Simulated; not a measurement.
**CH6ClFSi2: a spread of methods and bases**

Aim: run CH6ClFSi2 under a spread of inputs, and see what each costs and gives.

Program: an electronic-structure code, Gaussian basis. Level of theory: the settings change from run to run. These are calculated values, not measurements.

## Step 1: The molecule

An earlier PBE0-D4 in a triple-zeta def2 set relaxation fixed the geometry.

SMILES `C[SiH](Cl)[SiH2]F`, 11 atoms, charge 0, spin multiplicity 1.

Atoms are counted from 1 here; the program's logs count them from 0.

Bond lengths: C1–Si2 1.861 Å, C1–H6 1.092 Å, C1–H7 1.092 Å, C1–H8 1.094 Å, Si2–Cl3 2.073 Å, Si2–Si4 2.345 Å, Si2–H9 1.486 Å, Si4–F5 1.609 Å, Si4–H10 1.485 Å, Si4–H11 1.487 Å. Angles: Si2–C1–H6 111.0°, Si2–C1–H7 110.6°, Si2–C1–H8 109.8°, H6–C1–H7 108.6°, H6–C1–H8 108.4°, H7–C1–H8 108.4°, C1–Si2–Cl3 109.7°, C1–Si2–Si4 113.7°, C1–Si2–H9 110.7°, Cl3–Si2–Si4 103.6°, Cl3–Si2–H9 106.9°, Si4–Si2–H9 111.7°, Si2–Si4–F5 110.1°, Si2–Si4–H10 111.3°, Si2–Si4–H11 110.2°, F5–Si4–H10 108.0°, F5–Si4–H11 107.8°, H10–Si4–H11 109.3°.

## Step 2: HF/def2-TZVP

This run has multiplicity 3, restricted open-shell orbitals, coordinates scaled by 1.05, high accuracy.

Input file in.yaml:

```yaml
crystal:
  periodic: [false, false, false]
  atoms:
    - {symbol: C, position_ang: [-1.311779, -0.841505, 0.994144]}
    - {symbol: Si, position_ang: [0.404833, 0.062366, 0.756650]}
    - {symbol: Cl, position_ang: [2.028693, -1.338738, 1.128575]}
    - {symbol: Si, position_ang: [0.812536, 0.825626, -1.548175]}
    - {symbol: F, position_ang: [-0.402733, 1.896617, -2.028135]}
    - {symbol: H, position_ang: [-1.412806, -1.725766, 0.271770]}
    - {symbol: H, position_ang: [-1.416397, -1.232764, 2.067002]}
    - {symbol: H, position_ang: [-2.169961, -0.106321, 0.790345]}
    - {symbol: H, position_ang: [0.562273, 1.224521, 1.786382]}
    - {symbol: H, position_ang: [2.180942, 1.564171, -1.667453]}
    - {symbol: H, position_ang: [0.793067, -0.388055, -2.529581]}
basis:
  gaussian: {orbitals: def2-TZVP}
magnetization: {spin_polarized: false, initial_magnetization: 2}
hamiltonian: {xc: {name: HF}}
accuracy: high
```

Run with:

```
dft run in.yaml --threads 4 --pin off --events-out ev --progress --plain --max-ram 10444MiB
```

Standard output:

```text
Functional definition: HF
  name "HF"
  cite "Fock, Z. Phys. 61, 126 (1930) doi:10.1007/BF01340294"
  parent pbe
  exchange = exact_x
  correlation = 0
3739 factors; integrals over basis functions are off by at most 3.4e-8 eV
mean field evaluation 1: about -32054.8901 eV, gradient 3.7e1 eV
mean field evaluation 2: about -32054.9079 eV, gradient 3.7e1 eV
mean field evaluation 4: about -32059.1154 eV, gradient 4.7e0 eV
mean field evaluation 8: about -32059.3511 eV, gradient 6.6e-1 eV
mean field evaluation 16: about -32059.3648 eV, gradient 1.1e-5 eV
mean field evaluation 32: about -32059.3554 eV, gradient 3.7e-1 eV
mean field evaluation 64: about -32059.1398 eV, gradient 1.6e0 eV
mean field evaluation 96: about -32056.2024 eV, gradient 1.7e1 eV
mean field evaluation 128: about -32058.3179 eV, gradient 4.8e0 eV
mean field evaluation 160: about -32057.5918 eV, gradient 1.5e1 eV
mean field -32059.36484892 eV, -1178.1599275800 hartree, gradient 1.8e-8 eV, S^2 2.000000; 3 other end points of the search recorded, 0 dependent functions left out
reference -32059.36484892 eV, -1178.1599275800 hartree; 34, 32 occupied and 175, 177 virtual orbitals, 3739 factors
Total energy: -32059.36484892 eV, -1178.1599275800 hartree
```

It took 27 s on 4 threads of Arm Neoverse V1, shared host; peak memory 1.3 GiB.

## Step 3: BHLYP/aug-cc-pVDZ

Options: D4 dispersion, high accuracy.

Input file in.yaml:

```yaml
crystal:
  periodic: [false, false, false]
  atoms:
    - {symbol: C, position_ang: [-1.249313, -0.801434, 0.946803]}
    - {symbol: Si, position_ang: [0.385555, 0.059396, 0.720619]}
    - {symbol: Cl, position_ang: [1.932089, -1.274989, 1.074834]}
    - {symbol: Si, position_ang: [0.773844, 0.786310, -1.474452]}
    - {symbol: F, position_ang: [-0.383555, 1.806302, -1.931557]}
    - {symbol: H, position_ang: [-1.345530, -1.643587, 0.258829]}
    - {symbol: H, position_ang: [-1.348949, -1.174061, 1.968573]}
    - {symbol: H, position_ang: [-2.066629, -0.101258, 0.752709]}
    - {symbol: H, position_ang: [0.535498, 1.166211, 1.701316]}
    - {symbol: H, position_ang: [2.077088, 1.489686, -1.588050]}
    - {symbol: H, position_ang: [0.755302, -0.369577, -2.409125]}
basis:
  gaussian: {orbitals: aug-cc-pVDZ}
hamiltonian: {xc: {name: BHLYP}, dispersion: d4}
accuracy: high
```

Launched as before.

Standard output:

```text
Functional definition: BHLYP
  name "BHLYP"
  cite "Becke, J. Chem. Phys. 98, 1372 (1993) doi:10.1063/1.464304"
  cite "Becke, Phys. Rev. A 38, 3098 (1988) doi:10.1103/PhysRevA.38.3098"
  cite "Lee, Yang & Parr, Phys. Rev. B 37, 785 (1988) doi:10.1103/PhysRevB.37.785"
  parameter a = 0.5
  exchange = (1 - a)*b88_x + a*exact_x
  correlation = lyp_c
3644 factors; integrals over basis functions are off by at most 3.5e-9 eV
mean field evaluation 1: about -32126.1735 eV, gradient 5.0e1 eV
mean field evaluation 2: about -32126.5248 eV, gradient 4.9e1 eV
mean field evaluation 4: about -32131.3326 eV, gradient 2.0e0 eV
mean field evaluation 8: about -32131.5819 eV, gradient 1.4e-1 eV
mean field evaluation 16: about -32131.5820 eV, gradient 6.5e-5 eV
mean field -32131.58199757 eV, -1180.8138588421 hartree, gradient 4.1e-8 eV, S^2 0.000000; 0 other end points of the search recorded, 0 dependent functions left out
reference -32131.58204109 eV, -1180.8138604416 hartree; 33, 33 occupied and 148, 148 virtual orbitals, 3644 factors
Total energy: -32131.94880707 eV, -1180.8273388427 hartree
```

Wall time 13 s (4 threads of Arm Neoverse V1, shared host); peak memory 1.1 GiB.

## Step 4: BLYP/def2-mTZVP

Changes to in.yaml since step 3:

```diff
@@ -15,4 +15,4 @@
 basis:
-  gaussian: {orbitals: aug-cc-pVDZ}
-hamiltonian: {xc: {name: BHLYP}, dispersion: d4}
-accuracy: high
+  gaussian: {orbitals: def2-mTZVP}
+hamiltonian: {xc: {name: BLYP}}
+output: {forces: true}
```

Same command.

Standard output, shortened:

```text
Functional definition: BLYP
  name "BLYP"
  cite "Becke, Phys. Rev. A 38, 3098 (1988) doi:10.1103/PhysRevA.38.3098"
  cite "Lee, Yang & Parr, Phys. Rev. B 37, 785 (1988) doi:10.1103/PhysRevB.37.785"
[...]
1248 factors; their error is unknown
[...]
mean field -32133.14147472 eV, -1180.8711685702 hartree, gradient 2.8e-5 eV, S^2 0.000000; 0 other end points of the search recorded, 0 dependent functions left out
[...]
reference -32133.14188682 eV, -1180.8711837149 hartree; 33, 33 occupied and 89, 89 virtual orbitals, 1248 factors
Total energy: -32133.14188682 eV, -1180.8711837149 hartree
Atom 0 at    -1.249313    -0.801434     0.946803 Å, force    -0.133169    -0.045255     0.027271 eV/Å
Atom 1 at     0.385555     0.059396     0.720619 Å, force    -0.135913     0.537521    -0.084976 eV/Å
Atom 2 at     1.932089    -1.274989     1.074834 Å, force     0.633387    -0.543020     0.190458 eV/Å
Atom 3 at     0.773844     0.786310    -1.474452 Å, force     0.681571    -0.518438     0.145330 eV/Å
Atom 4 at    -0.383555     1.806302    -1.931557 Å, force    -0.791474     0.703240    -0.322758 eV/Å
Atom 5 at    -1.345530    -1.643587     0.258829 Å, force    -0.086766    -0.160368    -0.087514 eV/Å
Atom 6 at    -1.348949    -1.174061     1.968573 Å, force    -0.086696    -0.089190     0.161862 eV/Å
Atom 7 at    -2.066629    -0.101258     0.752709 Å, force    -0.200098     0.068890    -0.012330 eV/Å
Atom 8 at     0.535498     1.166211     1.701316 Å, force    -0.006721     0.091450     0.070989 eV/Å
Atom 9 at     2.077088     1.489686    -1.588050 Å, force     0.107127     0.041093    -0.017762 eV/Å
Atom 10 at     0.755302    -0.369577    -2.409125 Å, force     0.018752    -0.085922    -0.070569 eV/Å
Dipole moment:    -0.203677    -0.055732     0.087756 e Å
```

Wall time 1.6 s (4 threads of Arm Neoverse V1, shared host).

Largest force 1.107 eV/Å, dipole 1.10 D.

## Step 5: PBE0/def2-TZVPP

This run has multiplicity 3, a grid of angular degree 23, D4 dispersion, the search for lower states set to light.

Changes to in.yaml since step 4:

```diff
@@ -15,4 +15,6 @@
 basis:
-  gaussian: {orbitals: def2-mTZVP}
-hamiltonian: {xc: {name: BLYP}}
+  gaussian: {orbitals: def2-TZVPP, final_grid: {core_spheres: 8, valence_spheres: 7, degree: 23}}
+magnetization: {spin_polarized: true, initial_magnetization: 2}
+hamiltonian: {xc: {name: PBE0}, dispersion: d4}
+scf: {lower_state_search: light}
 output: {forces: true}
```

Launched as before.

Standard output, shortened:

```text
Functional definition: PBE0
  name "PBE0"
  cite "Adamo & Barone, J. Chem. Phys. 110, 6158 (1999) doi:10.1063/1.478522"
  cite "Perdew, Burke & Ernzerhof, Phys. Rev. Lett. 77, 3865 (1996) doi:10.1103/PhysRevLett.77.3865"
  parent pbe
[...]
1597 factors; their error is unknown
[...]
mean field -32115.79382707 eV, -1180.2336542779 hartree, gradient 3.7e-5 eV, S^2 2.004110; 2 other end points of the search recorded, 0 dependent functions left out
[...]
reference -32115.79386557 eV, -1180.2336556928 hartree; 34, 32 occupied and 238, 240 virtual orbitals, 1597 factors
Total energy: -32116.02860393 eV, -1180.2422821683 hartree
Atom 0 at    -1.249313    -0.801434     0.946803 Å, force    -0.299674    -0.120464    -0.597754 eV/Å
Atom 1 at     0.385555     0.059396     0.720619 Å, force    -0.401953     0.131512     0.824063 eV/Å
Atom 2 at     1.932089    -1.274989     1.074834 Å, force     0.361723    -0.531606     0.415881 eV/Å
Atom 3 at     0.773844     0.786310    -1.474452 Å, force     0.406951     0.339652    -1.053860 eV/Å
Atom 4 at    -0.383555     1.806302    -1.931557 Å, force    -0.095268     0.086977    -0.207471 eV/Å
Atom 5 at    -1.345530    -1.643587     0.258829 Å, force    -0.057586    -0.037412     0.064543 eV/Å
Atom 6 at    -1.348949    -1.174061     1.968573 Å, force     0.232737    -0.031840     0.075975 eV/Å
Atom 7 at    -2.066629    -0.101258     0.752709 Å, force     0.130975    -0.072004     0.019475 eV/Å
Atom 8 at     0.535498     1.166211     1.701316 Å, force     0.357803     0.160668    -0.288765 eV/Å
Atom 9 at     2.077088     1.489686    -1.588050 Å, force    -0.144463     0.232097     0.491829 eV/Å
Atom 10 at     0.755302    -0.369577    -2.409125 Å, force    -0.491245    -0.157580     0.256084 eV/Å
Dipole moment:    -0.176589    -0.222047     0.240814 e Å
```

Wall time 12 s (4 threads of Arm Neoverse V1, shared host); peak memory 1.1 GiB.

Largest force 1.180 eV/Å, dipole 1.79 D, ⟨S²⟩ 2.004.

## Step 6: B97/x2c-TZVPPall

Options: multiplicity 3, atoms shaken by 0.03 Å, high accuracy.

Input file in.yaml:

```yaml
crystal:
  periodic: [false, false, false]
  atoms:
    - {symbol: C, position_ang: [-1.244523, -0.812579, 0.952027]}
    - {symbol: Si, position_ang: [0.355509, 0.040300, 0.772007]}
    - {symbol: Cl, position_ang: [1.947884, -1.249680, 1.028391]}
    - {symbol: Si, position_ang: [0.793356, 0.739681, -1.522313]}
    - {symbol: F, position_ang: [-0.384436, 1.829810, -1.876905]}
    - {symbol: H, position_ang: [-1.357516, -1.669046, 0.279683]}
    - {symbol: H, position_ang: [-1.372302, -1.146876, 1.932630]}
    - {symbol: H, position_ang: [-2.116336, -0.093791, 0.767252]}
    - {symbol: H, position_ang: [0.513294, 1.163146, 1.730612]}
    - {symbol: H, position_ang: [2.058596, 1.475431, -1.626091]}
    - {symbol: H, position_ang: [0.769420, -0.327393, -2.420593]}
basis:
  gaussian: {orbitals: x2c-TZVPPall}
magnetization: {spin_polarized: true, initial_magnetization: 2}
hamiltonian: {xc: {name: B97}}
accuracy: high
```

The command is unchanged.

Standard output, shortened:

```text
Functional definition: B97
  name "B97"
  cite "Becke, J. Chem. Phys. 107, 8554 (1997) doi:10.1063/1.475007"
[...]
      + integral(e_c_pw_opposite_spin*poly(b97_u_opposite, cos0, cos1, cos2))
4634 factors; integrals over basis functions are off by at most 4.0e-8 eV
[...]
mean field -32199.77295664 eV, -1183.3198303665 hartree, gradient 7.8e-8 eV, S^2 2.003690; 2 other end points of the search recorded, 0 dependent functions left out
reference -32199.77296023 eV, -1183.3198304986 hartree; 34, 32 occupied and 238, 240 virtual orbitals, 4634 factors
Total energy: -32199.77296023 eV, -1183.3198304986 hartree
Relativity: scalar
```

Run time: 100 s. Hardware: 4 threads of Arm Neoverse V1, shared host; peak memory 3 GiB.

⟨S²⟩ 2.004.

(Continued in part 2 of 2.)
